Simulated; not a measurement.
**TlAgTe2: stress in a strained cell**

TlAgTe2 is deformed so: equal xx and yy strain of +1 %. What stress and forces result, by LAPW, PAW and all-electron datasets made for the crystal?

Program: an electronic-structure code. Level of theory: DFT LDA, scalar-relativistic. These are calculated values, not measurements.

1 further run of the same task is left out (it didn't finish). Runs told in other sessions of the task aren't counted.

## 1. The structure to begin with

The structure is tetragonal, space group I-4m2 (No. 119). The conventional cell has a = 3.920 Å, b = 3.920 Å, c = 15.220 Å, α = 90.00°, β = 90.00°, γ = 90.00°. Tl (site symmetry -4m2) has 8 Te at 3.41 Å and 4 Tl at 3.92 Å in its first shell of neighbours. Around Ag (site symmetry -4m2) lie 4 Te at 2.67 Å. Te (site symmetry 2mm) has 2 Ag at 2.67 Å and 4 Tl at 3.41 Å in its first shell of neighbours.

As a file:

```cif
data_structure
_symmetry_space_group_name_H-M 'P 1'
_symmetry_Int_Tables_number 1
_cell_length_a 8.0991
_cell_length_b 8.0991
_cell_length_c 8.0991
_cell_angle_alpha 151.990
_cell_angle_beta 151.990
_cell_angle_gamma 40.027
_cell_volume 116.94
loop_
_atom_site_label
_atom_site_type_symbol
_atom_site_fract_x
_atom_site_fract_y
_atom_site_fract_z
_atom_site_occupancy
Tl1 Tl 0.00000 0.00000 0.00000 1
Ag1 Ag 0.75000 0.25000 0.50000 1
Te1 Te 0.36900 0.36900 0.00000 1
Te2 Te 0.63100 0.63100 0.00000 1
```

Atoms are numbered in the order of the input: Tl1, Ag2, Te3, Te4.

## 2. The deformed structure

Space group I-4m2 before, I-4m2 after.

## 3. All-electron LAPW

Contents of input.yaml:

```yaml
crystal:
  lattice:
    - [-1.9796, 1.9796, 7.61]
    - [1.9796, -1.9796, 7.61]
    - [1.9796, 1.9796, -7.61]
  atoms:
    - { symbol: Tl, position: [0.0, 0.0, 0.0] }
    - { symbol: Ag, position: [0.75, 0.25, 0.5] }
    - { symbol: Te, position: [0.369, 0.369, 0.0] }
    - { symbol: Te, position: [0.631, 0.631, 0.0] }
kpoints:
  mp_grid: { grid: [13, 13, 13] }
  band_path:
    path:
      - [0.0, 0.0, 0.0]
      - [0.0, 0.0, 0.5]
      - [0.25, 0.25, 0.25]
      - [0.0, 0.5, 0.0]
      - [0.0, 0.0, 0.0]
      - [0.5, 0.5, -0.5]
      - [0.2669170871, 0.7330829129, -0.2669170871]
      - [-0.2669170871, 0.2669170871, 0.2669170871]
      - [0.0, 0.0, 0.0]
    npoints: 5
scf:
  occupations: { method: fermi_dirac, width: 0.05 }
hamiltonian:
  xc: lda
  pseudopotentials: { kind: all_electron, lapw: { basis_error: 0.0005 } }
output:
  forces: true
  stress: true
  eigenvalues: true
```

The run is started by

```sh
> dft run input.yaml --threads 1 --pin off --max-ram 4096MiB --backend cpu --events-out ev --progress --plain --runs-dir out
```

The program printed, cut to the lines that bear on the results:

```text
LAPW: plane waves up to 8.920 Å⁻¹, error target 5.0e-4 eV per atom; small_component_spin mean_spin; Ag in spheres of 1.345 Å, 29 of its electrons in bands, Dirac shells []; Te in spheres of 1.338 Å, 24 of its electrons in bands, Dirac shells []; Tl in spheres of 1.368 Å, 45 of its [...]
Pseudopotentials: kind: all_electron
Pseudopotential: Tl, LAPW, valence charge 45, Koelling and Harmon's equation, gaussian nucleus
Pseudopotential: Ag, LAPW, valence charge 29, Koelling and Harmon's equation, gaussian nucleus
Pseudopotential: Te, LAPW, valence charge 24, Koelling and Harmon's equation, gaussian nucleus
Functional definition: SPW92
[...]
Crystal: 4 atoms, lattice volume = 119.289 Å³
Basis set: ecut = 303.1635375461307 eV, 1425 PW (Γ), FFT grids on a1+a3, a2+a3, a3, exchange–correlation at level 2
Bands: 74, of which v1, the nominal top of the filled ones, is band 61 counted from 1 (60 counted from 0)
Symmetry: 8 space group operations
Space group: I-4m2 (ITA 119), of the structure as read, at distance tolerance 4.9e-5 Å
k-points: 196 of 2197 (time reversal used)
[...]
SCF iter   1: F=—  HF=-1064466.737838 eV  |F-HF|=—  |Δ(HF+E_count)|=         —  Δρ=1.87e-2  dr2=7.66e-1  ethr=6.27e-4  ⟨swp⟩=2.6  Hψ=88763  notcnv=0
[...]
the basis was enlarged: its passes take 292.6 KiB over the memory plan, 1 of 1 planned eigensolver slots
[...]
SCF iter   9: F=-1064466.191783 eV  HF=-1064466.191783 eV  |F-HF|=1.84e-8  |Δ(HF+E_count)|=   1.33e-8  Δρ=4.73e-6  dr2=3.41e-8  ethr=3.53e-10  ⟨swp⟩=2.0  Hψ=41643  notcnv=0
[...]
NSCF: frozen V_eff on 41 k-points
SCF converged after 9 iterations
Free energy (F): -1064466.191783 eV
[...]
E sigma→0 (E₀):  -1064466.177801 eV
Entropy (-TS):   -0.027964 eV (-6.991 meV/atom)
Fermi energy:    11.439833 eV
[...]
--- Forces (eV/Å), atoms counted from 1 ---
  atom   1  Tl     0.00000000     0.00000000     0.00000000
  atom   2  Ag     0.00000000     0.00000000    -0.00000000
  atom   3  Te     0.00000000     0.00000000     0.05454773
  atom   4  Te    -0.00000000     0.00000000    -0.05454773
[...]
--- Stress (GPa, compression-positive) ---
       -2.884859       0.000000      -0.000000
        0.000000      -2.884859       0.000000
       -0.000000       0.000000      -0.686459
  P = ⅓ Tr σ = -2.1521 GPa (-21.521 kbar)
--- Band table (eV; the first three rows and the last of 196) ---
[...]
```

It took 17 min on 1 thread of Arm Neoverse V2, shared host; peak memory 2.4 GiB.

In short: pressure -2.15 GPa; no gap; largest force 0.055 eV/Å.

## 4. Frozen-core PAW

Contents of input.yaml:

```yaml
crystal:
  lattice:
    - [-1.9796, 1.9796, 7.61]
    - [1.9796, -1.9796, 7.61]
    - [1.9796, 1.9796, -7.61]
  atoms:
    - { symbol: Tl, position: [0.0, 0.0, 0.0] }
    - { symbol: Ag, position: [0.75, 0.25, 0.5] }
    - { symbol: Te, position: [0.369, 0.369, 0.0] }
    - { symbol: Te, position: [0.631, 0.631, 0.0] }
kpoints:
  mp_grid: { grid: [13, 13, 13] }
scf:
  occupations: { method: fermi_dirac, width: 0.05 }
hamiltonian:
  xc: lda
  pseudopotentials: { kind: paw }
output:
  forces: true
  stress: true
  eigenvalues: true
  efg: { contact_densities: true }
```

The run is started by

```sh
> dft run input.yaml --threads 1 --pin off --max-ram 4096MiB --backend cpu --events-out ev --progress --plain --runs-dir out
```

The program printed, cut to the lines that bear on the results:

```text
[...]
Ag, Te, Tl: output.efg is read without spin–orbit coupling, which moves field gradients at and beside such atoms by some per cent and up to a factor of two; PAW files take it under magnetization.noncollinear and magnetization.spin_orbit
[...]
Pseudopotentials: kind: paw
Pseudopotential: Tl, paw, valence charge 13, recommended cutoff 420 eV (normal)
Pseudopotential: Ag, paw, valence charge 19, recommended cutoff 420 eV (normal)
Pseudopotential: Te, paw, valence charge 16, recommended cutoff 420 eV (normal)
[... 1 set-up line as earlier in the session ...]
[...]
Crystal: 4 atoms, lattice volume = 119.289 Å³
Basis set: ecut = 420 eV, 2357 PW (Γ), FFT grids on a1+a3, a2+a3, a3
Bands: 39, of which v1, the nominal top of the filled ones, is band 32 counted from 1 (31 counted from 0)
[... 2 set-up lines as earlier in the session ...]
[...]
--- Stress (GPa, compression-positive) ---
       -2.892449       0.000000       0.000000
        0.000000      -2.892449       0.000000
        0.000000       0.000000      -0.703927
  P = ⅓ Tr σ = -2.1629 GPa (-21.629 kbar)
--- PAW observables at the nuclei: V_zz in 10²¹ V/m², potentials from the cell's mean, atoms counted from 1 ---
  atom   1  Tl V_zz =    +0.573285   η = 0.0000   by run symmetry: allowed
            electrostatic potential = -17132.335360 V   contact ρ = 15225402.458191 e/Å³
  atom   2  Ag V_zz =    -1.829998   η = 0.0000   by run symmetry: allowed
            electrostatic potential = -7476.102047 V   contact ρ = 944555.770190 e/Å³
  atom   3  Te V_zz =   -17.953452   η = 0.5550   by run symmetry: allowed
            electrostatic potential = -8648.670018 V   contact ρ = 1462976.772052 e/Å³
  atom   4  Te V_zz =   -17.953452   η = 0.5550   by run symmetry: allowed
            electrostatic potential = -8648.670018 V   contact ρ = 1462976.772052 e/Å³
--- Band table (eV; the first three rows and the last of 196) ---
[...]
```

Run time: 86 s. Hardware: 1 thread of Arm Neoverse V2, shared host; peak memory 0.83 GiB.

In short: pressure -2.16 GPa; no gap; largest force 0.054 eV/Å; Vzz Tl1 0.57 (η = 0.00), Ag2 -1.83 (η = 0.00), Te3 -17.95 (η = 0.55) (10²¹ V/m²).

## 5. Datasets made for this crystal

Changes to input.yaml since step 4:

```diff
@@ -16,3 +16,3 @@
   xc: lda
-  pseudopotentials: { kind: paw }
+  pseudopotentials: { kind: all_electron, datasets: crystal }
 output:
```

The run is started by

```sh
> dft run input.yaml --threads 1 --pin off --max-ram 4096MiB --backend cpu --events-out ev --progress --plain --runs-dir out
```

The program printed:

```text
basis.fft_grid_basis auto: the FFT boxes are laid along the combinations [[1, 0, 1], [0, 1, 1], [0, 0, 1]] of the cell's own vectors, 3.959, 3.959 and 8.109 Å long. The dense box has 24×24×45 points. Along the cell's own vectors, as sized, it would have 45×45×45, 3.52 times as many. Of the 8 symmetry operations that the crystal satisfies within crystal.symmetry.tolerance (time reversal apart; of a slab, those that keep its plane) the dense box along the cell's own vectors carries 8, and the one as laid loses 6 of those. basis.fft_grid_basis: typed keeps the cell's own vectors: state it where this run's energies or levels are differenced outside the engine with another run's, or held beside a run that keeps those vectors.
hamiltonian.pseudopotentials.datasets: crystal makes datasets for this crystal and solves the spheres of its atoms anew in each pass: cutoff 240.0 eV, the density's 960.0 eV; for an error of 0.50 meV an atom under PBE, 2.0 meV for the cell; an energy difference from a run of another recipe may be off by several times the error for the cell, under r2SCAN by more, where some 0.1 meV an atom stays at smaller errors; Ag in spheres of 1.376 Å, 11 of its electrons in bands, 8 on its site; Te in spheres of 1.307 Å, 6 of its electrons in bands, 10 on its site; Tl in spheres of 1.376 Å, 13 of its electrons in bands; only band paths and densities of states list, in semicore columns, the levels of the semicore shells that are solved separately: 4s of Ag, 4p of Ag, 4d of Te
Ag, Te, Tl: output.efg is read without spin–orbit coupling, which moves field gradients at and beside such atoms by some per cent and up to a factor of two; PAW files take it under magnetization.noncollinear and magnetization.spin_orbit
Engine: dft
[... 1 set-up line as earlier in the session ...]
Pseudopotential: Tl, paw, valence charge 13, recommended cutoff 240 eV (normal), Koelling and Harmon's equation, gaussian nucleus
Pseudopotential: Ag, paw, valence charge 19, recommended cutoff 240 eV (normal), Koelling and Harmon's equation, gaussian nucleus
Pseudopotential: Te, paw, valence charge 16, recommended cutoff 240 eV (normal), Koelling and Harmon's equation, gaussian nucleus
[... 1 set-up line as earlier in the session ...]
  exchange = slater_x
  correlation = pw_c
Crystal: 4 atoms, lattice volume = 119.289 Å³
Basis set: ecut = 240 eV, 975 PW (Γ), FFT grids on a1+a3, a2+a3, a3
Bands: 22, of which v1, the nominal top of the filled ones, is band 18 counted from 1 (17 counted from 0)
[... 2 set-up lines as earlier in the session ...]
k-points: 196 of 2197 (time reversal used)
Non-local potential: Tl, projectors of the file, l = 0: 1, l = 1: 1, l = 2: 2
Non-local potential: Ag, projectors of the file, l = 0: 1, l = 1: 1, l = 2: 2
Non-local potential: Te, projectors of the file, l = 0: 1, l = 1: 1
PAW form: soft (Blöchl's): semilocal exchange-correlation on the pseudo side does not see the compensation charge
PAW one-centre angular grid: Tl, 590 points (default); XC on its mesh's 1811 points in the sphere
PAW one-centre angular grid: Ag, 590 points (default); XC on its mesh's 1875 points in the sphere
PAW one-centre angular grid: Te, 110 points (default); XC on its mesh's 1839 points in the sphere
Initial density: superposition of atomic densities (neutral atoms: chi_scale 0, normalization atom)
Initial wavefunctions: pseudopotential atomic-orbital guess
Functional: x = slater, c = lda
iter 1 solved again at ethr=1.19e-2 eV; its pass at ethr=1.00e-1 eV (dr2=4.30e0 eV) is discarded
SCF iter   1: F=—  HF=-1064466.964764 eV  |F-HF|=—  |Δ(HF+E_count)|=         —  Δρ=4.83e-2  dr2=3.66e0  ethr=1.19e-2  ⟨swp⟩=3.6  Hψ=22901  notcnv=0
preconditioner: auto → Kerker (q_TF=auto, 2.234 Å⁻¹)  [metal: Δε(μ)=0.003 eV  Ē_g=8.564 eV  σ=0.050 eV  W_gap=0.02  n_scr=20 (ndim 8)  ℏωp=20.4 eV  f_vac=0.000  D(μ)=3.45/eV (n_scr^D=24)]
iter 2 solved again at ethr=4.31e-4 eV; its pass at ethr=1.02e-2 eV (dr2=1.55e-1 eV) is discarded
SCF iter   2: F=—  HF=-1064466.355331 eV  |F-HF|=—  |Δ(HF+E_count)|=   6.09e-1  Δρ=9.12e-3  dr2=1.53e-1  ethr=4.31e-4  ⟨swp⟩=3.1  Hψ=18588  notcnv=0  defer=20
SCF iter   3: F=—  HF=-1064466.208779 eV  |F-HF|=—  |Δ(HF+E_count)|=   1.47e-1  Δρ=7.21e-3  dr2=9.34e-2  ethr=4.25e-4  ⟨swp⟩=3.3  Hψ=9188  notcnv=0  defer=16
SCF iter   4: F=—  HF=-1064466.183197 eV  |F-HF|=—  |Δ(HF+E_count)|=   2.56e-2  Δρ=3.71e-3  dr2=1.97e-2  ethr=2.59e-4  ⟨swp⟩=3.1  Hψ=11154  notcnv=0  defer=5
SCF iter   5: F=—  HF=-1064466.188803 eV  |F-HF|=—  |Δ(HF+E_count)|=   5.61e-3  Δρ=1.78e-3  dr2=6.29e-3  ethr=5.48e-5  ⟨swp⟩=2.4  Hψ=8299  notcnv=0  defer=10
SCF iter   6: F=—  HF=-1064466.192322 eV  |F-HF|=—  |Δ(HF+E_count)|=   3.52e-3  Δρ=2.63e-4  dr2=3.67e-4  ethr=1.75e-5  ⟨swp⟩=3.0  Hψ=9851  notcnv=0  defer=4
SCF iter   7: F=—  HF=-1064466.192327 eV  |F-HF|=—  |Δ(HF+E_count)|=   4.63e-6  Δρ=1.70e-4  dr2=7.54e-5  ethr=1.02e-6  ⟨swp⟩=3.0  Hψ=9823  notcnv=0  defer=2
SCF iter   8: F=—  HF=-1064466.192325 eV  |F-HF|=—  |Δ(HF+E_count)|=   1.35e-6  Δρ=9.49e-5  dr2=1.67e-5  ethr=2.09e-7  ⟨swp⟩=2.4  Hψ=8048  notcnv=0  defer=2
SCF iter   9: F=—  HF=-1064466.192320 eV  |F-HF|=—  |Δ(HF+E_count)|=   5.34e-6  Δρ=1.52e-5  dr2=1.28e-6  ethr=4.65e-8  ⟨swp⟩=3.0  Hψ=9663  notcnv=0  defer=1
SCF iter  10: F=—  HF=-1064466.192320 eV  |F-HF|=—  |Δ(HF+E_count)|=   4.49e-8  Δρ=1.65e-5  dr2=6.18e-7  ethr=3.55e-9  ⟨swp⟩=3.0  Hψ=9627  notcnv=0
SCF iter  11: F=-1064466.192320 eV  HF=-1064466.192320 eV  |F-HF|=1.82e-8  |Δ(HF+E_count)|=   1.11e-7  Δρ=2.38e-6  dr2=2.43e-8  ethr=1.72e-9  ⟨swp⟩=3.0  Hψ=8905  notcnv=0
SCF 1 converged in 11 iterations: F = -1064466.192318 eV  dr2 = 2.43e-8
  Residual-converged pass: ⟨swp⟩=4.0  Hψ=12107  notcnv=0  max |occ|·‖R‖ = 6.6e-6 eV (tolerance 6.7e-6 eV)  dr2=2.10e-8  dr2_onsite=4.38e-9  max |Δocc| = 1.8e-9
SCF converged after 11 iterations
Free energy (F): -1064466.192318 eV
Harris-Foulkes:  -1064466.192318 eV  (|F-HF|=1.82e-8)
Internal energy: -1064466.164354 eV  (E = F + TS)
E sigma→0 (E₀):  -1064466.178336 eV
Entropy (-TS):   -0.027963 eV (-6.991 meV/atom)
Past the cutoff: the bands carry plane waves up to 1.75 times it, of which those up to 1.5 times it add -0.000484 eV an atom, each by itself; the spheres take 0.000607 eV an atom off the energy for waves past 1.75 times it
By the cutoff:   a pressure is off by up to 0.008 GPa (1.2 times the spheres' own share and the shells' term, over an atom's volume, and 0.004 GPa: a bound that held against runs at twice the plane waves)
Past the cutoffs: a stress includes 0.0015 GPa for waves and charges beyond them, in addition to the slope of what the spheres take
In the spheres:  the bands' charges fall short by 1.8e-6 e at most (sound up to 1e-3), those of shells solved beside the bands by 4.2e-7 e (sound up to 5e-4)
Fermi energy:    11.439895 eV
--- Per-component energies (eV) ---
  The terms above E_closure are by the made datasets' own strengths, without shells solved beside the bands.
--- Forces (eV/Å), atoms counted from 1 ---
  atom   1  Tl    -0.00000000     0.00000000    -0.00000000
  atom   2  Ag     0.00000000     0.00000000    -0.00000000
  atom   3  Te    -0.00000000     0.00000000     0.05489870
  atom   4  Te     0.00000000     0.00000000    -0.05489870
  max |Σ_I F_I| component: 1.30e-17 eV/Å
--- Stress (GPa, compression-positive) ---
       -2.885691       0.000000       0.000000
        0.000000      -2.885691       0.000000
        0.000000       0.000000      -0.686247
  P = ⅓ Tr σ = -2.1525 GPa (-21.525 kbar)
  It holds what live shells' own plane waves past their cutoff add
--- PAW observables at the nuclei: V_zz in 10²¹ V/m², potentials from the cell's mean, atoms counted from 1 ---
  atom   1  Tl V_zz =    +0.490027   η = 0.0000   by run symmetry: allowed
            electrostatic potential = -17125.760098 V   contact ρ = 15214900.417995 e/Å³
  atom   2  Ag V_zz =    -1.843288   η = 0.0000   by run symmetry: allowed
            electrostatic potential = -7471.975888 V   contact ρ = 944536.657393 e/Å³
  atom   3  Te V_zz =   -18.323080   η = 0.5205   by run symmetry: allowed
            electrostatic potential = -8644.488670 V   contact ρ = 1462781.809161 e/Å³
  atom   4  Te V_zz =   -18.323080   η = 0.5205   by run symmetry: allowed
            electrostatic potential = -8644.488671 V   contact ρ = 1462781.809170 e/Å³
--- Band table (eV; the first three rows and the last of 196) ---
  k-point 0: bands = ["-0.2936", "0.5112", "0.5648", "0.6501", "0.7059", "0.7059", "0.7394", "5.0475", "6.6737", "6.6737", "6.7513", "7.0305", "7.4899", "9.5492", "11.0961", "11.1183", "11.1183", "11.5735", "11.5735", "14.4479"]
  k-point 1: bands = ["-0.2243", "0.4454", "0.5776", "0.6574", "0.7016", "0.7321", "0.8155", "5.0981", "6.6783", "6.6873", "6.7890", "7.0347", "7.4654", "9.1670", "10.6359", "10.9307", "11.1640", "11.3838", "12.0254", "14.9270"]
  k-point 2: bands = ["-0.0365", "0.3832", "0.6154", "0.6766", "0.6896", "0.7219", "0.9944", "5.2240", "6.7031", "6.7558", "6.8966", "7.0494", "7.3949", "8.5545", "9.9508", "10.5125", "10.5131", "11.4818", "12.5871", "14.8863"]
  k-point 195: bands = ["0.0547", "0.1056", "0.5706", "0.6590", "0.7066", "0.7240", "0.7355", "5.2683", "6.6604", "6.6943", "6.8763", "7.4382", "7.4776", "8.4824", "10.2931", "10.6613", "11.6150", "11.9155", "12.3385", "14.2060"]
```

Wall time 1.7 min (1 thread of Arm Neoverse V2, shared host); peak memory 1.9 GiB.

Read from it: pressure -2.15 GPa; no gap; largest force 0.055 eV/Å; Vzz Tl1 0.49 (η = 0.00), Ag2 -1.84 (η = 0.00), Te3 -18.32 (η = 0.52) (10²¹ V/m²).

## 6. Stress and forces compared

Stress (GPa, compression positive):

```
          method     xx     yy     zz    yz    xz    xy
            LAPW  -2.88  -2.88  -0.69  0.00  0.00  0.00
             PAW  -2.89  -2.89  -0.70  0.00  0.00  0.00
crystal datasets  -2.89  -2.89  -0.69  0.00  0.00  0.00
```

Forces (eV/Å):

```
atom  LAPW x  LAPW y  LAPW z  PAW x  PAW y   PAW z  crystal datasets x  crystal datasets y  crystal datasets z
 Tl1   0.000   0.000   0.000  0.000  0.000   0.000               0.000               0.000               0.000
 Ag2   0.000   0.000   0.000  0.000  0.000   0.000               0.000               0.000               0.000
 Te3   0.000   0.000   0.055  0.000  0.000   0.054               0.000               0.000               0.055
 Te4   0.000   0.000  -0.055  0.000  0.000  -0.054               0.000               0.000              -0.055
```

```
          method  pressure (GPa)  largest force (eV/Å)  Vzz Tl1 (10²¹ V/m²)  Vzz Ag2 (10²¹ V/m²)  Vzz Te3 (10²¹ V/m²)  SCF cycles, by the record's count
            LAPW           -2.15                 0.055                    –                    –                    –                                  9
             PAW           -2.16                 0.054                 0.57                -1.83               -17.95                                  7
crystal datasets           -2.15                 0.055                 0.49                -1.84               -18.32                                 11
```

## 7. Summary of results

| quantity | value |
| --- | --- |
| pressure | LAPW -2.15, PAW -2.16, crystal datasets -2.15 GPa |
| largest shear or deviatoric stress (LAPW) | 1.47 GPa |

What this shows: The largest part of the stress beyond the pressure is 1.47 GPa in size, in the zz component; the atoms are carried along and not relaxed. No run of the undeformed cell stands beside it, so pressure and stress hold what the given cell had before the change, as far as its symmetry allows. PAW: stress within 0.02 GPa of LAPW, forces within 1 meV/Å. Crystal datasets: stress within 0.01 GPa of LAPW, forces within 1 meV/Å. Spin-orbit coupling is left out, though the cell holds Tl; in elements this heavy it can shift bands and gaps by tenths of an eV.
